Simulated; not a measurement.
# CH₃BFNO: a few dozen steps of dynamics

What does CH₃BFNO do in its first 15 fs at constant energy, with the temperature set to 300 K?

The runs use an electronic-structure code, Gaussian basis; revPBE/def2-SVP.

## (1) Structure used throughout

The geometry comes from an earlier relaxation with PBE0-D4/def2-TZVP; it is a stationary point, not always the lowest conformer.

SMILES `FB1NCO1`, 8 atoms, charge 0, spin multiplicity 1.

Atoms are counted from 1 here; the program's logs count them from 0.

Bond lengths: F1–B2 1.314 Å, B2–N3 1.414 Å, B2–O5 1.387 Å, N3–C4 1.452 Å, N3–H6 1.002 Å, C4–O5 1.440 Å, C4–H7 1.093 Å, C4–H8 1.094 Å. Angles: F1–B2–N3 135.3°, F1–B2–O5 128.2°, N3–B2–O5 96.5°, B2–N3–C4 84.7°, B2–N3–H6 139.1°, C4–N3–H6 127.0°, N3–C4–O5 92.5°, N3–C4–H7 114.8°, N3–C4–H8 115.2°, O5–C4–H7 110.8°, O5–C4–H8 111.0°, H7–C4–H8 111.2°, B2–O5–C4 86.1°.

## (2) The run

Input file in.yaml:

```yaml
crystal:
  periodic: [false, false, false]
  atoms:
    - {symbol: F, position_ang: [1.570023, -0.045085, 1.827675]}
    - {symbol: B, position_ang: [0.748199, -0.112883, 0.804567]}
    - {symbol: N, position_ang: [-0.483324, 0.491654, 0.463282]}
    - {symbol: C, position_ang: [-0.346424, -0.245377, -0.780818]}
    - {symbol: O, position_ang: [0.861332, -0.892549, -0.336951]}
    - {symbol: H, position_ang: [-0.964209, 1.359425, 0.600501]}
    - {symbol: H, position_ang: [-1.134685, -0.979653, -0.966977]}
    - {symbol: H, position_ang: [-0.158811, 0.367267, -1.666979]}
basis:
  gaussian: {orbitals: def2-SVP}
hamiltonian: {xc: {name: revPBE}}
md: {timestep: 0.5 fs, n_steps: 30, ensemble: nve, temperature: 300, initial_velocities: maxwell_boltzmann, seed: 640}
```

Launch:

```sh
$ dft run in.yaml --threads 2 --pin off --events-out ev --progress --plain --max-ram 4352MiB
```

What it wrote, shortened:

```text
Functional definition: revPBE
  name "revPBE"
  cite "Zhang & Yang, Phys. Rev. Lett. 80, 890 (1998) doi:10.1103/PhysRevLett.80.890"
  cite "Perdew, Burke & Ernzerhof, Phys. Rev. Lett. 77, 3865 (1996) doi:10.1103/PhysRevLett.77.3865"
[...]
949 factors; their error is unknown
[...]
mean field -8010.16122186 eV, -294.3679954212 hartree, gradient 5.5e-5 eV, S^2 0.000000; 0 other end points of the search recorded, 0 dependent functions left out
[...]
reference -8010.16125963 eV, -294.3679968090 hartree; 19, 19 occupied and 66, 66 virtual orbitals, 949 factors
md step     0: t =     0.00 fs  T =   300.0 K  F+E_penalty+E_count = -8010.16122186 eV  E_kin = 0.232668 eV  conserved = -8009.92855386 eV  (28 SCF iters)
[...]
md step     7: t =     3.50 fs  T =   277.3 K  F+E_penalty+E_count = -8010.14343153 eV  E_kin = 0.215038 eV  conserved = -8009.92839402 eV  (32 SCF iters)
[...]
md step    14: t =     7.00 fs  T =   137.6 K  F+E_penalty+E_count = -8010.03268701 eV  E_kin = 0.106715 eV  conserved = -8009.92597223 eV  (33 SCF iters)
[...]
md step    21: t =    10.50 fs  T =   118.2 K  F+E_penalty+E_count = -8010.01748955 eV  E_kin = 0.091706 eV  conserved = -8009.92578385 eV  (34 SCF iters)
[...]
md step    28: t =    14.00 fs  T =   194.2 K  F+E_penalty+E_count = -8010.07800778 eV  E_kin = 0.150578 eV  conserved = -8009.92742939 eV  (33 SCF iters)
[...]
md step    29: t =    14.50 fs  T =   148.7 K  F+E_penalty+E_count = -8010.04190974 eV  E_kin = 0.115313 eV  conserved = -8009.92659656 eV  (33 SCF iters)
[...]
md step    30: t =    15.00 fs  T =   106.0 K  F+E_penalty+E_count = -8010.00815679 eV  E_kin = 0.082215 eV  conserved = -8009.92594198 eV  (29 SCF iters)
Total energy: -8010.00819474 eV, -294.3623717782 hartree
Atom 0 at     1.608461    -0.035319     1.832626 Å, force    -0.460637    -0.104611     0.058502 eV/Å
Atom 1 at     0.706284    -0.155861     0.851110 Å, force     0.426746     0.444658    -1.175763 eV/Å
Atom 2 at    -0.535402     0.504510     0.468516 Å, force    -0.250957     1.452022    -0.067522 eV/Å
Atom 3 at    -0.357367    -0.231428    -0.809718 Å, force     0.676170     0.152405    -0.104709 eV/Å
Atom 4 at     0.891359    -0.909564    -0.344457 Å, force    -1.129168     0.567292     0.558550 eV/Å
Atom 5 at    -0.864528     1.540842     0.518592 Å, force     0.737021    -2.330100    -0.064003 eV/Å
Atom 6 at    -1.147364    -1.003421    -1.019419 Å, force     0.216330     0.335122    -0.001794 eV/Å
Atom 7 at    -0.143299     0.411668    -1.734315 Å, force    -0.215506    -0.516787     0.796738 eV/Å
Dipole moment:    -0.414935     0.372102    -0.231716 e Å
```

It took 15 s on 2 threads of AMD EPYC 9R45, shared host.

## (3) Frames and traces

Every 2 steps, with energies from the start:

| time (fs) | T (K) | potential (meV) | conserved (meV) | N3–H6 (Å) |
| --- | --- | --- | --- | --- |
| 0.0 | 300 | 0.0 | 0.00 | 1.002 |
| 1.0 | 231 | 55.3 | 1.90 | 0.963 |
| 2.0 | 189 | 89.1 | 3.22 | 0.953 |
| 3.0 | 253 | 37.5 | 0.83 | 0.978 |
| 4.0 | 274 | 20.5 | 0.35 | 1.023 |
| 5.0 | 201 | 78.5 | 1.88 | 1.066 |
| 6.0 | 131 | 133.8 | 2.84 | 1.090 |
| 7.0 | 138 | 128.5 | 2.58 | 1.089 |
| 8.0 | 202 | 77.6 | 1.37 | 1.062 |
| 9.0 | 233 | 52.0 | 0.22 | 1.019 |
| 10.0 | 165 | 106.0 | 1.40 | 0.976 |
| 11.0 | 95 | 162.2 | 3.55 | 0.956 |
| 12.0 | 156 | 113.5 | 1.69 | 0.970 |
| 13.0 | 231 | 53.2 | -0.01 | 1.011 |
| 14.0 | 194 | 83.2 | 1.12 | 1.056 |
| 15.0 | 106 | 153.1 | 2.61 | 1.088 |

Positions (Å) and forces (eV/Å) at 15.0 fs:

```xyz
8

F     1.608   -0.035    1.833   -0.461   -0.105    0.059
B     0.706   -0.156    0.851    0.427    0.445   -1.176
N    -0.535    0.505    0.469   -0.251    1.452   -0.068
C    -0.357   -0.231   -0.810    0.676    0.152   -0.105
O     0.891   -0.910   -0.344   -1.129    0.567    0.559
H    -0.865    1.541    0.519    0.737   -2.330   -0.064
H    -1.147   -1.003   -1.019    0.216    0.335   -0.002
H    -0.143    0.412   -1.734   -0.216   -0.517    0.797
```

## (4) Summary of results

| quantity | value |
| --- | --- |
| length | 30 steps of 0.5 fs |
| temperature, first and last frame | 300, 106 K |
| temperature, second half | mean 175 K, from 95 to 233 K |
| swing of the potential | 162 meV |
| largest change of the conserved energy | 3.55 meV |
| range of N3–H6 | 0.953 to 1.093 Å |

From 300 K at the start the temperature swings between 95 and 300 K: with 8 atoms there is no steady value. The conserved energy moves by 3.55 meV, 2.2 % of the potential's swing, so the step is short enough for this stretch. N3–H6 swings most, by 0.14 Å; no bond breaks. A run of 15 fs gives no averages.
